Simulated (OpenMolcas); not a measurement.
# AsH3 (arsine) at HF/ANO-S-VDZP (Cholesky decomposition)

Aim: the vertical singlet–triplet gap of AsH3 (arsine) at HF/ANO-S-VDZP (Cholesky decomposition), from 2 runs. 

Program for the calculation: OpenMolcas 26.06.

**Measured values to compare with.**

From NIST CCCBDB, for the gas: dipole moment 0.2 D.

How close the calculation comes is told below.

## 1. The structure to begin with

AsH3: 4 atoms, total charge 0, spin state singlet. SMILES: `[AsH3]`. The shape is that of a PBE0-D4/def2-TZVP optimisation.

Bond lengths: As1–H2 1.522 Å, As1–H3 1.522 Å, As1–H4 1.522 Å. Angles: H2–As1–H3 92.0°, H2–As1–H4 92.0°, H3–As1–H4 92.0°.

## 2. A single-point energy at HF/ANO-S-VDZP (Cholesky decomposition)

geom.xyz reads:

```xyz
4

As    -0.215800     0.487600    -0.346000
H      0.349900     0.630300     1.059400
H     -1.068000    -0.705500     0.061100
H      0.933900    -0.412500    -0.774500
```

job.input reads:

```
>>> EXPORT MOLCAS_PRINT=2

&GATEWAY
 Coord=geom.xyz
 Basis=ANO-S-VDZP
 Group=NoSym

&SEWARD
 Medium

&SCF
 PrOrbitals=0
```

Command:

```
export MOLCAS_MEM=1860
pymolcas job.input > job.log
```

The log of the run, cut to the lines that bear on the results:

```text
--- Start Module: gateway ---
[...]
--- Stop Module: gateway /rc=_RC_ALL_IS_WELL_ ---
--- Start Module: seward ---
[...]
      Basis functions           42
--- Stop Module: seward /rc=_RC_ALL_IS_WELL_ ---
[...]
--- Start Module: scf ---
[...]
       Convergence after   9 Iterations
[...]
::    Total SCF energy                              -2235.9573435098
[...]
      Total spin, S                                     0.0000000000
[...]
      Total electronic charge=   36.000000
      Total            charge=   -0.000000
[...]
      Dipole Moment (debye):
      Origin of the operator (angstrom)=   -0.2046    0.4624   -0.3281
                   X=  1.2116E-01               Y= -2.7390E-01               Z=  1.9435E-01           Total=  3.5703E-01
      Quadrupole Moment (debye*angstrom):
[...]
--- Stop Module: scf /rc=_RC_ALL_IS_WELL_ ---
[...]
```

Run time: 3.3 s. Hardware: 1 thread of Arm Neoverse V1, shared host; peak memory 0.082 GiB.

## 3. The triplet at the same level

geom.xyz is that of step 2.

job.input reads:

```
&GATEWAY
Coord = geom.xyz
Basis = ANO-S-VDZP
Group = NoSym
&SEWARD
Medium
&SCF
UHF
Spin = 3
PrOrbitals = 0
```

Command:

```
export MOLCAS_MEM=1860
pymolcas job.input > job.log
```

The log of the run, cut to the lines that bear on the results:

```text
--- Start Module: gateway ---
[...]
--- Stop Module: gateway /rc=_RC_ALL_IS_WELL_ ---
--- Start Module: seward ---
[...]
      Basis functions           42
--- Stop Module: seward /rc=_RC_ALL_IS_WELL_ ---
[...]
--- Start Module: scf ---
[...]
       Convergence after  43 Iterations
[...]
::    Total SCF energy                              -2235.7493355275
[...]
      Total spin, S                                     1.0057008326
[...]
      Total electronic charge=   36.000000
      Total            charge=   -0.000000
[...]
      Dipole Moment (debye):
      Origin of the operator (angstrom)=   -0.2046    0.4624   -0.3281
                   X=  9.9892E-02               Y=  7.9371E-02               Z= -1.3349E-02           Total=  1.2828E-01
      Quadrupole Moment (debye*angstrom):
[...]
--- Stop Module: scf /rc=_RC_ALL_IS_WELL_ ---
[...]
```

Wall time 6 s (1 thread of Arm Neoverse V1, shared host); peak memory 0.082 GiB.

## 4. Outcome

Level: HF/ANO-S-VDZP (Cholesky decomposition).

```
                                        quantity           value
                           singlet: total energy  -2235.95734 Eh
                          singlet: dipole moment          0.36 D
                            singlet: HOMO energy       -10.36 eV
                            singlet: LUMO energy         2.92 eV
                          singlet: HOMO–LUMO gap        13.29 eV
                           triplet: total energy  -2235.74934 Eh
                          triplet: dipole moment          0.13 D
     triplet: HOMO energy (highest over α and β)        -4.29 eV
      triplet: LUMO energy (lowest over α and β)        -1.21 eV
                                   triplet: ⟨S²⟩           2.017
vertical energy of the triplet above the singlet        5.660 eV
```

**Reading.** At this shape the triplet lies 5.66 eV (131 kcal/mol) above the singlet. At HF/ANO-S-VDZP: The measured dipole moment is 0.20 D (NIST CCCBDB); the computed value is 0.16 D (79 %) too high. Mulliken charges (triplet) run from -0.09 on H4 to +0.21 on As1.
